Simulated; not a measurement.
**FH₄N₂Si radical: a spread of methods and bases**

How do the results and run time of FH₄N₂Si radical respond when the settings are drawn wide?

Program: an electronic-structure code, Gaussian basis. Level of theory: the settings change from run to run. These are calculated values, not measurements.

## (1) The geometry

An earlier PBE0-D4 in a triple-zeta def2 set relaxation fixed the geometry.

8 atoms, charge 0, spin multiplicity 2.

Atoms are counted from 1 here; the program's logs count them from 0.

Bond lengths: N1–Si2 1.736 Å, N1–H5 1.022 Å, Si2–N3 1.693 Å, Si2–F4 1.601 Å, Si2–H6 1.474 Å, N3–H7 1.005 Å, N3–H8 1.005 Å. Angles: Si2–N1–H5 115.2°, N1–Si2–N3 109.9°, N1–Si2–F4 107.9°, N1–Si2–H6 110.9°, N3–Si2–F4 112.9°, N3–Si2–H6 108.0°, F4–Si2–H6 107.2°, Si2–N3–H7 124.8°, Si2–N3–H8 122.2°, H7–N3–H8 112.9°.

Coordinates:

```xyz
8
charge 0, multiplicity 2
N    -0.8942   -0.7887   -1.2679
Si   -0.5380    0.0706    0.1981
N     1.1243    0.0097    0.5140
F    -1.0877    1.5661    0.0375
H    -0.6048   -0.3202   -2.1283
H    -1.2424   -0.5308    1.3444
H     1.8438    0.2369   -0.1503
H     1.4909   -0.3009    1.3969
```

## (2) wB97X/STO-3G

This run has multiplicity 4, atoms shaken by 0.03 Å, a grid of angular degree 11.

Contents of in.yaml:

```yaml
crystal:
  periodic: [false, false, false]
  atoms:
    - {symbol: N, position_ang: [-0.856243, -0.826517, -1.246338]}
    - {symbol: Si, position_ang: [-0.514631, 0.134530, 0.231574]}
    - {symbol: N, position_ang: [1.055639, 0.030307, 0.486731]}
    - {symbol: F, position_ang: [-1.110428, 1.549419, 0.045854]}
    - {symbol: H, position_ang: [-0.628702, -0.291496, -2.131854]}
    - {symbol: H, position_ang: [-1.208707, -0.560586, 1.309047]}
    - {symbol: H, position_ang: [1.863513, 0.251357, -0.187482]}
    - {symbol: H, position_ang: [1.502996, -0.288227, 1.424056]}
basis:
  gaussian: {orbitals: STO-3G, final_grid: {core_spheres: 5, valence_spheres: 4, degree: 11}}
magnetization: {spin_polarized: true, initial_magnetization: 3}
hamiltonian: {xc: {name: wB97X}}
output: {forces: true}
```

The run is started by

```
> dft run in.yaml --threads 2 --pin off --events-out ev --progress --plain --max-ram 32768MiB --backend cpu
```

The program printed, cut to the lines that bear on the results:

```text
Functional definition: wB97X
  name "wB97X"
  cite "Chai & Head-Gordon, J. Chem. Phys. 128, 084106 (2008) doi:10.1063/1.2834918"
  cite "Becke, J. Chem. Phys. 107, 8554 (1997) doi:10.1063/1.475007"
[...]
  # The coefficients of nought are those of the uniform gas.
[...]
      + exact_x_lr(omega)
[...]
      + integral(e_c_pw_opposite_spin*poly(b97_u_opposite, 1, cos1, cos2, cos3, cos4))
355 factors; integrals over basis functions are off by at most 3.0e-5 eV
140 factors; integrals over basis functions are off by at most 1.2e-6 eV
[...]
mean field -13457.19419869 eV, -494.5427651879 hartree, gradient 2.7e-5 eV, S^2 3.755608; 4 other end points of the search recorded, 0 dependent functions left out
[...]
reference -13457.19416497 eV, -494.5427639488 hartree; 22, 19 occupied and 6, 9 virtual orbitals, 355 factors
Total energy: -13457.19416497 eV, -494.5427639488 hartree
Atom 0 at    -0.856243    -0.826517    -1.246338 Å, force    -2.594193    -7.734249    -6.700878 eV/Å
Atom 1 at    -0.514631     0.134530     0.231574 Å, force    -1.408854     0.196148     6.137718 eV/Å
Atom 2 at     1.055639     0.030307     0.486731 Å, force     7.103143    -0.324926     2.458490 eV/Å
Atom 3 at    -1.110428     1.549419     0.045854 Å, force    -2.332862     6.640571     1.024290 eV/Å
Atom 4 at    -0.628702    -0.291496    -2.131854 Å, force     0.496845     0.784381    -3.747254 eV/Å
Atom 5 at    -1.208707    -0.560586     1.309047 Å, force     0.496184     0.428618     0.677168 eV/Å
Atom 6 at     1.863513     0.251357    -0.187482 Å, force    -1.785728    -0.364587     1.160453 eV/Å
Atom 7 at     1.502996    -0.288227     1.424056 Å, force     0.025466     0.374044    -1.009986 eV/Å
Dipole moment:     0.201594    -0.078206    -0.234927 e Å
```

It took 4.7 s on 2 threads, shared host.

Largest force 10.557 eV/Å, dipole 1.53 D, ⟨S²⟩ 3.756.

## (3) PBE0-DH/aug-pcseg-2

Options: atoms shaken by 0.08 Å.

Contents of in.yaml:

```yaml
crystal:
  periodic: [false, false, false]
  atoms:
    - {symbol: N, position_ang: [-0.868998, -0.712164, -1.250960]}
    - {symbol: Si, position_ang: [-0.414292, 0.207231, 0.098674]}
    - {symbol: N, position_ang: [1.322579, 0.226999, 0.586993]}
    - {symbol: F, position_ang: [-1.089541, 1.629244, 0.015462]}
    - {symbol: H, position_ang: [-0.669491, -0.298766, -2.081179]}
    - {symbol: H, position_ang: [-1.084794, -0.478522, 1.294810]}
    - {symbol: H, position_ang: [1.859625, 0.227891, -0.104669]}
    - {symbol: H, position_ang: [1.603708, -0.316330, 1.334006]}
basis:
  gaussian: {orbitals: aug-pcseg-2}
magnetization: {spin_polarized: true, initial_magnetization: 1}
hamiltonian: {xc: {name: PBE0-DH}}
```

The command is unchanged.

The program printed, cut to the lines that bear on the results:

```text
Functional definition: PBE0-DH
  name "PBE0-DH"
  cite "Brémond & Adamo, J. Chem. Phys. 135, 024106 (2011) doi:10.1063/1.3604569"
  cite "Perdew, Burke & Ernzerhof, Phys. Rev. Lett. 77, 3865 (1996) doi:10.1103/PhysRevLett.77.3865"
[...]
1736 factors; integrals over basis functions are off by at most 1.0e-3 eV
[...]
mean field -13629.86645247 eV, -500.8883534730 hartree, gradient 9.2e-6 eV, S^2 0.755295; 2 other end points of the search recorded, 0 dependent functions left out
8 core orbitals not correlated: weight in the atoms' cores, before any rotation towards them, 1.000 or more for the frozen orbitals, at most 0.000 for the correlated occupied ones
reference -13629.86648620 eV, -500.8883547126 hartree; 13, 12 occupied and 259, 260 virtual orbitals, 1736 factors
second order -24.51250698 eV of doubles, -0.00000000 eV of singles
Total energy: -13632.93054958 eV, -501.0009569647 hartree
```

Run time: 38 s. Hardware: 2 threads, shared host; peak memory 1.1 GiB.

⟨S²⟩ 0.755.

## (4) SVWN5/def2-SVP

Set apart from the defaults: multiplicity 4.

Contents of in.yaml:

```yaml
crystal:
  periodic: [false, false, false]
  atoms:
    - {symbol: N, position_ang: [-0.894172, -0.788686, -1.267925]}
    - {symbol: Si, position_ang: [-0.537961, 0.070638, 0.198101]}
    - {symbol: N, position_ang: [1.124346, 0.009733, 0.514006]}
    - {symbol: F, position_ang: [-1.087685, 1.566123, 0.037469]}
    - {symbol: H, position_ang: [-0.604798, -0.320210, -2.128328]}
    - {symbol: H, position_ang: [-1.242372, -0.530820, 1.344431]}
    - {symbol: H, position_ang: [1.843816, 0.236914, -0.150296]}
    - {symbol: H, position_ang: [1.490926, -0.300895, 1.396941]}
basis:
  gaussian: {orbitals: def2-SVP}
magnetization: {spin_polarized: true, initial_magnetization: 3}
hamiltonian: {xc: {name: SVWN5}}
output: {forces: true}
```

Launched as before.

The program printed, cut to the lines that bear on the results:

```text
Functional definition: SVWN5
  name "SVWN5"
  cite "Dirac, Proc. Camb. Phil. Soc. 26, 376 (1930) doi:10.1017/S0305004100016108"
  cite "Slater, Phys. Rev. 81, 385 (1951) doi:10.1103/PhysRev.81.385"
  cite "Vosko, Wilk & Nusair, Can. J. Phys. 58, 1200 (1980) doi:10.1139/p80-159"
[...]
920 factors; their error is unknown
[...]
mean field -13553.07979063 eV, -498.0664956981 hartree, gradient 2.4e-5 eV, S^2 3.754487; 8 other end points of the search recorded, 0 dependent functions left out
[...]
reference -13553.07982210 eV, -498.0664968549 hartree; 22, 19 occupied and 58, 61 virtual orbitals, 920 factors
Total energy: -13553.07982210 eV, -498.0664968549 hartree
Atom 0 at    -0.894172    -0.788686    -1.267925 Å, force    -1.611768    -1.346760     0.251317 eV/Å
Atom 1 at    -0.537961     0.070638     0.198101 Å, force    -0.157084     0.472739     0.588579 eV/Å
Atom 2 at     1.124346     0.009733     0.514006 Å, force    -0.739076     0.636249    -0.374303 eV/Å
Atom 3 at    -1.087685     1.566123     0.037469 Å, force    -0.739732     0.677894    -0.162762 eV/Å
Atom 4 at    -0.604798    -0.320210    -2.128328 Å, force     0.880072     0.519094    -1.619675 eV/Å
Atom 5 at    -1.242372    -0.530820     1.344431 Å, force    -0.269460    -0.170642     0.199738 eV/Å
Atom 6 at     1.843816     0.236914    -0.150296 Å, force     1.340304     0.659299    -1.791568 eV/Å
Atom 7 at     1.490926    -0.300895     1.396941 Å, force     1.296744    -1.447872     2.908673 eV/Å
Dipole moment:    -0.065253    -0.225703     0.050597 e Å
```

Run time: 7 s. Hardware: 2 threads, shared host.

Largest force 3.498 eV/Å, dipole 1.15 D, ⟨S²⟩ 3.754.

## (5) B3LYP/aug-pcseg-2

This run has coordinates scaled by 1.05, density fitting with cc-pVTZ-jkfit, a grid of angular degree 23, D4 dispersion.

Contents of in.yaml:

```yaml
crystal:
  periodic: [false, false, false]
  atoms:
    - {symbol: N, position_ang: [-0.938881, -0.828120, -1.331321]}
    - {symbol: Si, position_ang: [-0.564859, 0.074170, 0.208006]}
    - {symbol: N, position_ang: [1.180564, 0.010220, 0.539706]}
    - {symbol: F, position_ang: [-1.142069, 1.644429, 0.039343]}
    - {symbol: H, position_ang: [-0.635038, -0.336220, -2.234745]}
    - {symbol: H, position_ang: [-1.304490, -0.557361, 1.411653]}
    - {symbol: H, position_ang: [1.936007, 0.248760, -0.157810]}
    - {symbol: H, position_ang: [1.565472, -0.315939, 1.466788]}
basis:
  gaussian: {orbitals: aug-pcseg-2, fitting: {mean_field: cc-pVTZ-jkfit}, final_grid: {core_spheres: 8, valence_spheres: 7, degree: 23}}
magnetization: {spin_polarized: true, initial_magnetization: 1}
hamiltonian: {xc: {name: B3LYP}, dispersion: d4}
output: {forces: true}
```

Launched as before.

The program printed, cut to the lines that bear on the results:

```text
Functional definition: B3LYP
  name "B3LYP"
  cite "Stephens, Devlin, Chabalowski & Frisch, J. Phys. Chem. 98, 11623 (1994) doi:10.1021/j100096a001"
  cite "Becke, Phys. Rev. A 38, 3098 (1988) doi:10.1103/PhysRevA.38.3098"
  cite "Lee, Yang & Parr, Phys. Rev. B 37, 785 (1988) doi:10.1103/PhysRevB.37.785"
  cite "Vosko, Wilk & Nusair, Can. J. Phys. 58, 1200 (1980) doi:10.1139/p80-159"
[...]
478 factors; integrals over basis functions are off by at most 8.2e-1 eV
[...]
mean field -13644.45060590 eV, -501.4243112261 hartree, gradient 1.4e-5 eV, S^2 0.754219; 2 other end points of the search recorded, 0 dependent functions left out
[...]
reference -13644.45092274 eV, -501.4243228695 hartree; 21, 20 occupied and 259, 260 virtual orbitals, 478 factors
Total energy: -13644.66977789 eV, -501.4323656481 hartree
Atom 0 at    -0.938881    -0.828120    -1.331321 Å, force     0.743008     1.458318    -0.038981 eV/Å
Atom 1 at    -0.564859     0.074170     0.208006 Å, force     0.448158     0.442131    -0.310968 eV/Å
Atom 2 at     1.180564     0.010220     0.539706 Å, force     0.061668    -0.044464     0.027441 eV/Å
Atom 3 at    -1.142069     1.644429     0.039343 Å, force     0.729185    -1.892471     0.201466 eV/Å
Atom 4 at    -0.635038    -0.336220    -2.234745 Å, force    -0.431134    -0.660619     1.590068 eV/Å
Atom 5 at    -1.304490    -0.557361     1.411653 Å, force     0.612200     0.536342    -1.033377 eV/Å
Atom 6 at     1.936007     0.248760    -0.157810 Å, force    -1.433716    -0.448692     1.293493 eV/Å
Atom 7 at     1.565472    -0.315939     1.466788 Å, force    -0.729368     0.609454    -1.729143 eV/Å
Dipole moment:     0.502919    -0.066325     0.049409 e Å
```

It took 13 s on 2 threads, shared host; peak memory 0.54 GiB.

Largest force 2.038 eV/Å, dipole 2.45 D, ⟨S²⟩ 0.754.

## (6) wB97/def2-TZVPP

Set apart from the defaults: restricted open-shell orbitals, atoms shaken by 0.15 Å, the search for lower states set to off.

Contents of in.yaml:

```yaml
crystal:
  periodic: [false, false, false]
  atoms:
    - {symbol: N, position_ang: [-0.907849, -1.041583, -1.168534]}
    - {symbol: Si, position_ang: [-0.590661, -0.002774, 0.297624]}
    - {symbol: N, position_ang: [0.977875, -0.049335, 0.589386]}
    - {symbol: F, position_ang: [-1.230844, 1.750416, -0.082580]}
    - {symbol: H, position_ang: [-0.750492, -0.311808, -2.415195]}
    - {symbol: H, position_ang: [-1.363428, -0.408921, 1.382245]}
    - {symbol: H, position_ang: [1.708286, 0.128261, -0.217544]}
    - {symbol: H, position_ang: [1.412331, -0.333146, 1.373845]}
basis:
  gaussian: {orbitals: def2-TZVPP}
magnetization: {spin_polarized: false, initial_magnetization: 1}
hamiltonian: {xc: {name: wB97}}
scf: {lower_state_search: off}
output: {forces: true}
```

The command is unchanged.

The program printed, cut to the lines that bear on the results:

```text
Functional definition: wB97
  name "wB97"
  cite "Chai & Head-Gordon, J. Chem. Phys. 128, 084106 (2008) doi:10.1063/1.2834918"
  cite "Becke, J. Chem. Phys. 107, 8554 (1997) doi:10.1063/1.475007"
[...]
  # The coefficients of nought are those of the uniform gas.
[...]
      + integral(e_c_pw_opposite_spin*poly(b97_u_opposite, 1, cos1, cos2, cos3, cos4))
[...]
990 factors; their error is unknown
313 factors; integrals over basis functions are off by at most 3.6e-5 eV
[...]
mean field -13639.50609933 eV, -501.2426039610 hartree, gradient 4.8e-6 eV, S^2 0.750000; 0 other end points of the search recorded, 0 dependent functions left out
[...]
reference -13639.50608984 eV, -501.2426036123 hartree; 21, 20 occupied and 170, 171 virtual orbitals, 990 factors
Total energy: -13639.50608984 eV, -501.2426036123 hartree
Atom 0 at    -0.907849    -1.041583    -1.168534 Å, force     0.553054     3.346523    -3.707218 eV/Å
Atom 1 at    -0.590661    -0.002774     0.297624 Å, force    -3.858697     3.489250    -4.171273 eV/Å
Atom 2 at     0.977875    -0.049335     0.589386 Å, force     3.933036     1.595775    -4.966457 eV/Å
Atom 3 at    -1.230844     1.750416    -0.082580 Å, force     1.458300    -3.846805     0.793623 eV/Å
Atom 4 at    -0.750492    -0.311808    -2.415195 Å, force    -0.550135    -2.565009     5.049916 eV/Å
Atom 5 at    -1.363428    -0.408921     1.382245 Å, force    -0.949482    -0.504972     1.313436 eV/Å
Atom 6 at     1.708286     0.128261    -0.217544 Å, force    -2.238840    -0.523974     2.460824 eV/Å
Atom 7 at     1.412331    -0.333146     1.373845 Å, force     1.652763    -0.990787     3.227149 eV/Å
Dipole moment:     0.663058    -0.298798     0.124974 e Å
Checks for a lower state left out: stability, starts, cluster_reference, orbital_swaps, neighbouring_geometries, increment
```

It took 9.5 s on 2 threads, shared host; peak memory 0.3 GiB.

Largest force 6.668 eV/Å, dipole 3.54 D.

(Part 1 of 2 ends here.)
